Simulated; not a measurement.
# SiGeN (quartet): PBE, r2SCAN, PBE0, B3LYP, r2SCANh over vertical spin and charge gaps and displaced geometries, cc-pVDZ, part 2 of 3

Gaussian basis; cc-pVDZ, all electrons in the functionals. The steps go on from the part before.

## 16. PBE0, charge 0, quartet

File in.yaml:

```yaml
crystal:
  periodic: [false, false, false]
  atoms:
    - {symbol: Ge, position_ang: [0.000000, 0.000000, 2.097500]}
    - {symbol: Si, position_ang: [0.000000, 0.000000, -0.218800]}
    - {symbol: N, position_ang: [0.000000, 0.000000, -1.878700]}
basis:
  gaussian: {orbitals: cc-pVDZ}
magnetization: {spin_polarized: true, initial_magnetization: 3}
hamiltonian: {xc: {name: PBE0}}
output: {orbitals: {seedname: orbitals}}
```

Command:

```sh
dft run in.yaml --threads 1 --pin off --events-out ev --progress --plain --max-ram 2393MiB
```

The program printed (excerpt; [...] marks lines left out):

```text
Functional definition: PBE0
  name "PBE0"
  cite "Adamo & Barone, J. Chem. Phys. 110, 6158 (1999) doi:10.1063/1.478522"
  cite "Perdew, Burke & Ernzerhof, Phys. Rev. Lett. 77, 3865 (1996) doi:10.1103/PhysRevLett.77.3865"
  parent pbe
[...]
650 factors; integrals over basis functions are off by at most 6.4e-4 eV
[...]
mean field -65868.06562209 eV, -2420.6067646332 hartree, gradient 8.3e-6 eV, S^2 3.783783; 4 other end points of the search recorded, 0 dependent functions left out
reference -65868.06564370 eV, -2420.6067654275 hartree; 28, 25 occupied and 31, 34 virtual orbitals, 650 factors
Total energy: -65868.06564370 eV, -2420.6067654275 hartree
```

Run time: 9 s. Hardware: 1 thread of Arm Neoverse V1, shared host.

From the report: ⟨S²⟩ of the determinant 3.784 (pure quartet: 3.75).

## 17. PBE0, charge 0, doublet

Edit in.yaml of step 16 so:

```diff
@@ -8,4 +8,4 @@
   gaussian: {orbitals: cc-pVDZ}
-magnetization: {spin_polarized: true, initial_magnetization: 3}
+magnetization: {spin_polarized: true, initial_magnetization: 1}
 hamiltonian: {xc: {name: PBE0}}
-output: {orbitals: {seedname: orbitals}}
+output: {forces: true, orbitals: {seedname: orbitals}}
```

Same command.

The program printed:

```text
Functional definition: PBE0
  name "PBE0"
  cite "Adamo & Barone, J. Chem. Phys. 110, 6158 (1999) doi:10.1063/1.478522"
  cite "Perdew, Burke & Ernzerhof, Phys. Rev. Lett. 77, 3865 (1996) doi:10.1103/PhysRevLett.77.3865"
  parent pbe
  parameter a = 0.25
  parameter kappa = 0.804
  parameter beta = 0.06672455060314922
  exchange = (1 - a)*pbe_x(kappa = kappa, mu = beta*pi^2/3) + a*exact_x
  correlation = pbe_c(beta = beta)
650 factors; integrals over basis functions are off by at most 6.4e-4 eV
mean field evaluation 1: about -65850.1894 eV, gradient 5.5e1 eV
mean field evaluation 2: about -65632.1356 eV, gradient 1.3e2 eV
mean field evaluation 4: about -65861.7379 eV, gradient 3.0e1 eV
mean field evaluation 8: about -65868.4688 eV, gradient 3.7e-1 eV
mean field evaluation 16: about -65868.5210 eV, gradient 5.6e-2 eV
mean field evaluation 32: about -65868.6363 eV, gradient 4.9e-2 eV
mean field evaluation 64: about -65867.7541 eV, gradient 1.5e-5 eV
mean field -65868.63695819 eV, -2420.6277608478 hartree, gradient 1.6e-5 eV, S^2 1.248874; 8 other end points of the search recorded, 0 dependent functions left out
the calculation of the forces begins
reference -65868.63697938 eV, -2420.6277616265 hartree; 27, 26 occupied and 32, 33 virtual orbitals, 650 factors
Total energy: -65868.63697938 eV, -2420.6277616265 hartree
Atom 0 at     0.000000     0.000000     2.097500 Å, force     0.000000    -0.000000     0.185748 eV/Å
Atom 1 at     0.000000     0.000000    -0.218800 Å, force    -0.000000     0.000000    -1.135176 eV/Å
Atom 2 at     0.000000     0.000000    -1.878700 Å, force     0.000000    -0.000000     0.949428 eV/Å
Dipole moment:    -0.000000    -0.000000     0.853414 e Å
```

Wall time 14 s (1 thread of Arm Neoverse V1, shared host).

From the report: ⟨S²⟩ of the determinant 1.249 (pure doublet: 0.75).

From charge 0, quartet: -55.1 kJ/mol.

The fields below are evaluated on a grid from the run's orbitals.

Frontier orbitals at PBE0/cc-pVDZ (alpha spin), with the share of their density that lies nearest to each atom:

| orbital | energy (eV) | lies on |
| --- | --- | --- |
| HOMO-1 | -8.18 | N3 42 %; Ge1 36 %; Si2 22 % |
| HOMO | -6.43 | Ge1 78 %; Si2 13 %; N3 9 % |
| LUMO | -4.36 | Ge1 76 %; Si2 18 % |

ELF in a plane through or near 3 of the atoms.

Ten even steps from '0' (0.00) to '9' (0.94):
```
0000000000000000001111100000
0000000000011221112344310000
0000000000123443224666642000
0000001122234554346788864200
0000012333345665457889975200
0000034555566777667779986410
0000257877776578765447898510
0001379988862028852123699620
0001589967842627842662499720
0002599623835755834564389720
0002599634835654834554389720
0001589957843636843673499720
0001379988862138852223699620
0000257877776578765447898510
0000034555566777667789986410
0000012333345665457899975200
0000001122234554346788864200
0000000000123443224666642000
0000000000011221112344310000
0000000000000000001111100000
```
The map spans 9.4 Å across and 5.2 Å up, centred on the molecule. Atoms in the plane (x, y in Å): Ge1 (2.1, 0.0), Si2 (-0.2, 0.0), N3 (-1.9, 0.0).

On the surface of density 0.002 e/bohr³ the electrostatic potential runs from -1.72 V near N3 to 2.29 V near Ge1.

The spin density lies nearest to N3 44 %; Ge1 32 %; Si2 24 % (beta excess).

## 18. PBE0, charge 0, sextet

Edit in.yaml of step 17 so:

```diff
@@ -8,4 +8,4 @@
   gaussian: {orbitals: cc-pVDZ}
-magnetization: {spin_polarized: true, initial_magnetization: 1}
+magnetization: {spin_polarized: true, initial_magnetization: 5}
 hamiltonian: {xc: {name: PBE0}}
-output: {forces: true, orbitals: {seedname: orbitals}}
+output: {orbitals: {seedname: orbitals}}
```

The command is unchanged.

The program printed (excerpt; [...] marks lines left out):

```text
Functional definition: PBE0
  name "PBE0"
  cite "Adamo & Barone, J. Chem. Phys. 110, 6158 (1999) doi:10.1063/1.478522"
  cite "Perdew, Burke & Ernzerhof, Phys. Rev. Lett. 77, 3865 (1996) doi:10.1103/PhysRevLett.77.3865"
  parent pbe
[...]
650 factors; integrals over basis functions are off by at most 6.4e-4 eV
[...]
mean field -65864.42815086 eV, -2420.4730900313 hartree, gradient 5.0e-6 eV, S^2 8.760236; 15 other end points of the search recorded, 0 dependent functions left out
reference -65864.42817424 eV, -2420.4730908906 hartree; 29, 24 occupied and 30, 35 virtual orbitals, 650 factors
Total energy: -65864.42817424 eV, -2420.4730908906 hartree
```

Run time: 30 s. Hardware: 1 thread of Arm Neoverse V1, shared host.

From the report: ⟨S²⟩ of the determinant 8.760 (pure sextet: 8.75).

From charge 0, quartet: +351.0 kJ/mol.

## 19. PBE0, charge 1, triplet

Edit in.yaml of step 18 so:

```diff
@@ -8,4 +8,5 @@
   gaussian: {orbitals: cc-pVDZ}
-magnetization: {spin_polarized: true, initial_magnetization: 5}
+total_charge: 1
+magnetization: {spin_polarized: true, initial_magnetization: 2}
 hamiltonian: {xc: {name: PBE0}}
-output: {orbitals: {seedname: orbitals}}
+output: {forces: true, orbitals: {seedname: orbitals}}
```

Launched as before.

The program printed:

```text
Functional definition: PBE0
  name "PBE0"
  cite "Adamo & Barone, J. Chem. Phys. 110, 6158 (1999) doi:10.1063/1.478522"
  cite "Perdew, Burke & Ernzerhof, Phys. Rev. Lett. 77, 3865 (1996) doi:10.1103/PhysRevLett.77.3865"
  parent pbe
  parameter a = 0.25
  parameter kappa = 0.804
  parameter beta = 0.06672455060314922
  exchange = (1 - a)*pbe_x(kappa = kappa, mu = beta*pi^2/3) + a*exact_x
  correlation = pbe_c(beta = beta)
650 factors; integrals over basis functions are off by at most 6.4e-4 eV
mean field evaluation 1: about -65817.9468 eV, gradient 7.9e1 eV
mean field evaluation 2: about -65519.8060 eV, gradient 1.3e2 eV
mean field evaluation 4: about -65849.5176 eV, gradient 3.3e1 eV
mean field evaluation 8: about -65859.6319 eV, gradient 3.9e-1 eV
mean field evaluation 16: about -65859.6342 eV, gradient 1.8e0 eV
mean field evaluation 32: about -65859.0091 eV, gradient 1.3e0 eV
mean field evaluation 64: about -65859.2449 eV, gradient 4.5e0 eV
mean field -65859.75208528 eV, -2420.3012477908 hartree, gradient 2.0e-5 eV, S^2 2.186743; 7 other end points of the search recorded, 0 dependent functions left out
the calculation of the forces begins
reference -65859.75210668 eV, -2420.3012485771 hartree; 27, 25 occupied and 32, 34 virtual orbitals, 650 factors
Total energy: -65859.75210668 eV, -2420.3012485771 hartree
Atom 0 at     0.000000     0.000000     2.097500 Å, force     0.000000    -0.000000     1.451709 eV/Å
Atom 1 at     0.000000     0.000000    -0.218800 Å, force    -0.000000     0.000000    -0.462015 eV/Å
Atom 2 at     0.000000     0.000000    -1.878700 Å, force     0.000000    -0.000000    -0.989694 eV/Å
Dipole moment:    -0.000000    -0.000000     0.360764 e Å
```

Wall time 12 s (1 thread of Arm Neoverse V1, shared host).

From the report: ⟨S²⟩ of the determinant 2.187 (pure triplet: 2.00).

From charge 0, quartet: +802.1 kJ/mol.

## 20. PBE0, charge 1, quintet

Edit in.yaml of step 19 so:

```diff
@@ -9,4 +9,4 @@
 total_charge: 1
-magnetization: {spin_polarized: true, initial_magnetization: 2}
+magnetization: {spin_polarized: true, initial_magnetization: 4}
 hamiltonian: {xc: {name: PBE0}}
-output: {forces: true, orbitals: {seedname: orbitals}}
+output: {orbitals: {seedname: orbitals}}
```

Launched as before.

The program printed (excerpt; [...] marks lines left out):

```text
Functional definition: PBE0
  name "PBE0"
  cite "Adamo & Barone, J. Chem. Phys. 110, 6158 (1999) doi:10.1063/1.478522"
  cite "Perdew, Burke & Ernzerhof, Phys. Rev. Lett. 77, 3865 (1996) doi:10.1103/PhysRevLett.77.3865"
  parent pbe
[...]
650 factors; integrals over basis functions are off by at most 6.4e-4 eV
[...]
mean field -65858.76091509 eV, -2420.2648229581 hartree, gradient 1.2e-5 eV, S^2 6.021056; 2 other end points of the search recorded, 0 dependent functions left out
reference -65858.76093773 eV, -2420.2648237900 hartree; 28, 24 occupied and 31, 35 virtual orbitals, 650 factors
Total energy: -65858.76093773 eV, -2420.2648237900 hartree
```

Wall time 7.5 s (1 thread of Arm Neoverse V1, shared host).

From the report: ⟨S²⟩ of the determinant 6.021 (pure quintet: 6.00).

From charge 0, quartet: +897.8 kJ/mol.

## 21. PBE0, displaced geometry v1

File in.yaml:

```yaml
crystal:
  periodic: [false, false, false]
  atoms:
    - {symbol: Ge, position_ang: [-0.015433, -0.009008, 2.119140]}
    - {symbol: Si, position_ang: [-0.016266, -0.025151, -0.208313]}
    - {symbol: N, position_ang: [0.031698, 0.034159, -1.910827]}
basis:
  gaussian: {orbitals: cc-pVDZ}
magnetization: {spin_polarized: true, initial_magnetization: 3}
hamiltonian: {xc: {name: PBE0}}
output: {forces: true, orbitals: {seedname: orbitals}}
```

Launched as before.

The program printed:

```text
Functional definition: PBE0
  name "PBE0"
  cite "Adamo & Barone, J. Chem. Phys. 110, 6158 (1999) doi:10.1063/1.478522"
  cite "Perdew, Burke & Ernzerhof, Phys. Rev. Lett. 77, 3865 (1996) doi:10.1103/PhysRevLett.77.3865"
  parent pbe
  parameter a = 0.25
  parameter kappa = 0.804
  parameter beta = 0.06672455060314922
  exchange = (1 - a)*pbe_x(kappa = kappa, mu = beta*pi^2/3) + a*exact_x
  correlation = pbe_c(beta = beta)
650 factors; integrals over basis functions are off by at most 6.4e-4 eV
mean field evaluation 1: about -65852.5023 eV, gradient 5.0e1 eV
mean field evaluation 2: about -65666.7303 eV, gradient 1.2e2 eV
mean field evaluation 4: about -65863.4960 eV, gradient 2.1e1 eV
mean field evaluation 8: about -65867.4754 eV, gradient 7.4e-1 eV
mean field evaluation 16: about -65867.7175 eV, gradient 1.5e0 eV
mean field evaluation 32: about -65868.0641 eV, gradient 8.2e-1 eV
mean field evaluation 64: about -65868.0712 eV, gradient 3.2e-6 eV
mean field evaluation 96: about -65868.0712 eV, gradient 7.2e-3 eV
mean field -65868.07119024 eV, -2420.6069692591 hartree, gradient 2.7e-10 eV, S^2 3.794490; 3 other end points of the search recorded, 0 dependent functions left out
the calculation of the forces begins
reference -65868.07121187 eV, -2420.6069700541 hartree; 28, 25 occupied and 31, 34 virtual orbitals, 650 factors
Total energy: -65868.07121187 eV, -2420.6069700541 hartree
Atom 0 at    -0.015433    -0.009008     2.119140 Å, force    -0.010153    -0.015528    -0.103356 eV/Å
Atom 1 at    -0.016266    -0.025151    -0.208313 Å, force     0.037761     0.052814    -0.385730 eV/Å
Atom 2 at     0.031698     0.034159    -1.910827 Å, force    -0.027608    -0.037286     0.489086 eV/Å
Dipole moment:    -0.011884    -0.014492     0.453472 e Å
```

It took 68 s on 1 thread of Arm Neoverse V1, shared host.

From the report: ⟨S²⟩ of the determinant 3.794 (pure quartet: 3.75).

From charge 0, quartet: -0.5 kJ/mol.

## 22. PBE0, displaced geometry v2

File in.yaml:

```yaml
crystal:
  periodic: [false, false, false]
  atoms:
    - {symbol: Ge, position_ang: [0.084376, 0.005225, 2.092498]}
    - {symbol: Si, position_ang: [-0.080498, 0.013599, -0.212209]}
    - {symbol: N, position_ang: [-0.003878, -0.018825, -1.880289]}
basis:
  gaussian: {orbitals: cc-pVDZ}
magnetization: {spin_polarized: true, initial_magnetization: 3}
hamiltonian: {xc: {name: PBE0}}
output: {orbitals: {seedname: orbitals}}
```

Launched as before.

The program printed (excerpt; [...] marks lines left out):

```text
Functional definition: PBE0
  name "PBE0"
  cite "Adamo & Barone, J. Chem. Phys. 110, 6158 (1999) doi:10.1063/1.478522"
  cite "Perdew, Burke & Ernzerhof, Phys. Rev. Lett. 77, 3865 (1996) doi:10.1103/PhysRevLett.77.3865"
  parent pbe
[...]
650 factors; integrals over basis functions are off by at most 6.3e-4 eV
[...]
mean field -65868.06559872 eV, -2420.6067637745 hartree, gradient 5.1e-6 eV, S^2 3.786964; 3 other end points of the search recorded, 0 dependent functions left out
reference -65868.06562048 eV, -2420.6067645743 hartree; 28, 25 occupied and 31, 34 virtual orbitals, 650 factors
Total energy: -65868.06562048 eV, -2420.6067645743 hartree
```

Run time: 42 s. Hardware: 1 thread of Arm Neoverse V1, shared host.

From the report: ⟨S²⟩ of the determinant 3.787 (pure quartet: 3.75).

From charge 0, quartet: 0.0 kJ/mol.

Orbitals, density, ELF and potential are computed afterwards from the orbital file.

Frontier orbitals at PBE0/cc-pVDZ (alpha spin), with the share of their density that lies nearest to each atom:

| orbital | energy (eV) | lies on |
| --- | --- | --- |
| HOMO-1 | -6.50 | Ge1 64 %; Si2 26 %; N3 10 % |
| HOMO | -6.24 | Ge1 69 %; Si2 19 %; N3 12 % |
| LUMO | -1.83 | Si2 50 %; Ge1 37 %; N3 14 % |

ELF in a plane through or near 3 of the atoms.

Ten even steps from ' ' (0.00) to '@' (0.94):
```
                                                        
          ..::::::....  ........                        
        ..--======--::..::----::....                    
      ..--****##**++--::--====----::::::::..            
    ..--++%%%%####**====++****++++====++++--::          
    ::==##%%%%##****++++**####****++++****++--          
    --**%%%%**======++**##############%%%%##**::        
  ..++%%%%**--::::::++##%%++--++##%%%%@@@@@@##--..      
  ..**%%%%==::++++::==####::--::**@@##++@@@@@@++..      
  ..**%%%%--==****==--##++==##====%%==++**@@@@++::      
  ..**%%%%----####==--##==++##++--%%==..##@@@@++::      
  ..**%%%%++::====::==##**--##--==%%%%%%@@@@%%==..      
  ..++%%@@**==::..::++##%%--..::**%%%%%%@@%%##--..      
    --**%%%%##++====++##%%##****############++..        
    ::==##%%%%##**++==++##%%%%####**++++++==::          
    ..--**%%%%##**++==++**%%####**++======--..          
      ::--++****++==::--++****++==--::::....            
        ..--====--::..::--++++==--..                    
          ....::..........::--::..                      
                          ....                          
```
The map spans 9.4 Å across and 5.4 Å up, centred on the molecule. Atoms in the plane (x, y in Å): Ge1 (-2.1, 0.0), Si2 (0.2, -0.1), N3 (1.9, 0.0).

On the surface of density 0.002 e/bohr³ the electrostatic potential runs from -1.48 V near N3 to 1.85 V near Si2.

The spin density lies nearest to Ge1 43 %; N3 38 %; Si2 19 %.

## 23. B3LYP, charge 0, quartet

File in.yaml:

```yaml
crystal:
  periodic: [false, false, false]
  atoms:
    - {symbol: Ge, position_ang: [0.000000, 0.000000, 2.097500]}
    - {symbol: Si, position_ang: [0.000000, 0.000000, -0.218800]}
    - {symbol: N, position_ang: [0.000000, 0.000000, -1.878700]}
basis:
  gaussian: {orbitals: cc-pVDZ}
magnetization: {spin_polarized: true, initial_magnetization: 3}
hamiltonian: {xc: {name: B3LYP}}
```

Same command.

The program printed (excerpt; [...] marks lines left out):

```text
Functional definition: B3LYP
  name "B3LYP"
  cite "Stephens, Devlin, Chabalowski & Frisch, J. Phys. Chem. 98, 11623 (1994) doi:10.1021/j100096a001"
  cite "Becke, Phys. Rev. A 38, 3098 (1988) doi:10.1103/PhysRevA.38.3098"
  cite "Lee, Yang & Parr, Phys. Rev. B 37, 785 (1988) doi:10.1103/PhysRevB.37.785"
  cite "Vosko, Wilk & Nusair, Can. J. Phys. 58, 1200 (1980) doi:10.1139/p80-159"
[...]
650 factors; integrals over basis functions are off by at most 6.4e-4 eV
[...]
mean field -65881.91735512 eV, -2421.1158064333 hartree, gradient 7.1e-6 eV, S^2 3.777353; 4 other end points of the search recorded, 0 dependent functions left out
reference -65881.91755227 eV, -2421.1158136781 hartree; 28, 25 occupied and 31, 34 virtual orbitals, 650 factors
Total energy: -65881.91755227 eV, -2421.1158136781 hartree
```

Run time: 8 s. Hardware: 1 thread of Arm Neoverse V1, shared host.

From the report: ⟨S²⟩ of the determinant 3.777 (pure quartet: 3.75).

## 24. B3LYP, charge 0, doublet

Edit in.yaml of step 23 so:

```diff
@@ -8,3 +8,3 @@
   gaussian: {orbitals: cc-pVDZ}
-magnetization: {spin_polarized: true, initial_magnetization: 3}
+magnetization: {spin_polarized: true, initial_magnetization: 1}
 hamiltonian: {xc: {name: B3LYP}}
```

The command is unchanged.

The program printed (excerpt; [...] marks lines left out):

```text
Functional definition: B3LYP
  name "B3LYP"
  cite "Stephens, Devlin, Chabalowski & Frisch, J. Phys. Chem. 98, 11623 (1994) doi:10.1021/j100096a001"
  cite "Becke, Phys. Rev. A 38, 3098 (1988) doi:10.1103/PhysRevA.38.3098"
  cite "Lee, Yang & Parr, Phys. Rev. B 37, 785 (1988) doi:10.1103/PhysRevB.37.785"
  cite "Vosko, Wilk & Nusair, Can. J. Phys. 58, 1200 (1980) doi:10.1139/p80-159"
[...]
650 factors; integrals over basis functions are off by at most 6.4e-4 eV
[...]
mean field -65882.63146090 eV, -2421.1420493364 hartree, gradient 1.5e-5 eV, S^2 1.110456; 8 other end points of the search recorded, 0 dependent functions left out
reference -65882.63165886 eV, -2421.1420566115 hartree; 27, 26 occupied and 32, 33 virtual orbitals, 650 factors
Total energy: -65882.63165886 eV, -2421.1420566115 hartree
```

Wall time 10 s (1 thread of Arm Neoverse V1, shared host).

From the report: ⟨S²⟩ of the determinant 1.110 (pure doublet: 0.75).

From charge 0, quartet: -68.9 kJ/mol.

## 25. B3LYP, charge 0, sextet

Edit in.yaml of step 24 so:

```diff
@@ -8,3 +8,3 @@
   gaussian: {orbitals: cc-pVDZ}
-magnetization: {spin_polarized: true, initial_magnetization: 1}
+magnetization: {spin_polarized: true, initial_magnetization: 5}
 hamiltonian: {xc: {name: B3LYP}}
```

Same command.

The program printed (excerpt; [...] marks lines left out):

```text
Functional definition: B3LYP
  name "B3LYP"
  cite "Stephens, Devlin, Chabalowski & Frisch, J. Phys. Chem. 98, 11623 (1994) doi:10.1021/j100096a001"
  cite "Becke, Phys. Rev. A 38, 3098 (1988) doi:10.1103/PhysRevA.38.3098"
  cite "Lee, Yang & Parr, Phys. Rev. B 37, 785 (1988) doi:10.1103/PhysRevB.37.785"
  cite "Vosko, Wilk & Nusair, Can. J. Phys. 58, 1200 (1980) doi:10.1139/p80-159"
[...]
650 factors; integrals over basis functions are off by at most 6.4e-4 eV
[...]
mean field -65878.07453077 eV, -2420.9745852432 hartree, gradient 6.7e-6 eV, S^2 8.755294; 23 other end points of the search recorded, 0 dependent functions left out
reference -65878.07473266 eV, -2420.9745926625 hartree; 29, 24 occupied and 30, 35 virtual orbitals, 650 factors
Total energy: -65878.07473266 eV, -2420.9745926625 hartree
```

Run time: 38 s. Hardware: 1 thread of Arm Neoverse V1, shared host.

From the report: ⟨S²⟩ of the determinant 8.755 (pure sextet: 8.75).

From charge 0, quartet: +370.8 kJ/mol.

## 26. B3LYP, charge 1, triplet

Edit in.yaml of step 25 so:

```diff
@@ -8,3 +8,4 @@
   gaussian: {orbitals: cc-pVDZ}
-magnetization: {spin_polarized: true, initial_magnetization: 5}
+total_charge: 1
+magnetization: {spin_polarized: true, initial_magnetization: 2}
 hamiltonian: {xc: {name: B3LYP}}
```

Same command.

The program printed (excerpt; [...] marks lines left out):

```text
Functional definition: B3LYP
  name "B3LYP"
  cite "Stephens, Devlin, Chabalowski & Frisch, J. Phys. Chem. 98, 11623 (1994) doi:10.1021/j100096a001"
  cite "Becke, Phys. Rev. A 38, 3098 (1988) doi:10.1103/PhysRevA.38.3098"
  cite "Lee, Yang & Parr, Phys. Rev. B 37, 785 (1988) doi:10.1103/PhysRevB.37.785"
  cite "Vosko, Wilk & Nusair, Can. J. Phys. 58, 1200 (1980) doi:10.1139/p80-159"
[...]
650 factors; integrals over basis functions are off by at most 6.4e-4 eV
[...]
mean field -65873.72448570 eV, -2420.8147240352 hartree, gradient 7.9e-6 eV, S^2 2.121325; 12 other end points of the search recorded, 0 dependent functions left out
reference -65873.72467669 eV, -2420.8147310540 hartree; 27, 25 occupied and 32, 34 virtual orbitals, 650 factors
Total energy: -65873.72467669 eV, -2420.8147310540 hartree
```

Wall time 12 s (1 thread of Arm Neoverse V1, shared host).

From the report: ⟨S²⟩ of the determinant 2.121 (pure triplet: 2.00).

From charge 0, quartet: +790.5 kJ/mol.

## 27. B3LYP, charge 1, quintet

Edit in.yaml of step 26 so:

```diff
@@ -9,3 +9,3 @@
 total_charge: 1
-magnetization: {spin_polarized: true, initial_magnetization: 2}
+magnetization: {spin_polarized: true, initial_magnetization: 4}
 hamiltonian: {xc: {name: B3LYP}}
```

Same command.

The program printed (excerpt; [...] marks lines left out):

```text
Functional definition: B3LYP
  name "B3LYP"
  cite "Stephens, Devlin, Chabalowski & Frisch, J. Phys. Chem. 98, 11623 (1994) doi:10.1021/j100096a001"
  cite "Becke, Phys. Rev. A 38, 3098 (1988) doi:10.1103/PhysRevA.38.3098"
  cite "Lee, Yang & Parr, Phys. Rev. B 37, 785 (1988) doi:10.1103/PhysRevB.37.785"
  cite "Vosko, Wilk & Nusair, Can. J. Phys. 58, 1200 (1980) doi:10.1139/p80-159"
[...]
650 factors; integrals over basis functions are off by at most 6.4e-4 eV
[...]
mean field -65872.52111345 eV, -2420.7705009209 hartree, gradient 4.6e-6 eV, S^2 6.013828; 3 other end points of the search recorded, 0 dependent functions left out
reference -65872.52130068 eV, -2420.7705078014 hartree; 28, 24 occupied and 31, 35 virtual orbitals, 650 factors
Total energy: -65872.52130068 eV, -2420.7705078014 hartree
```

It took 7.5 s on 1 thread of Arm Neoverse V1, shared host.

From the report: ⟨S²⟩ of the determinant 6.014 (pure quintet: 6.00).

From charge 0, quartet: +906.6 kJ/mol.

[end of part 2 of 3]
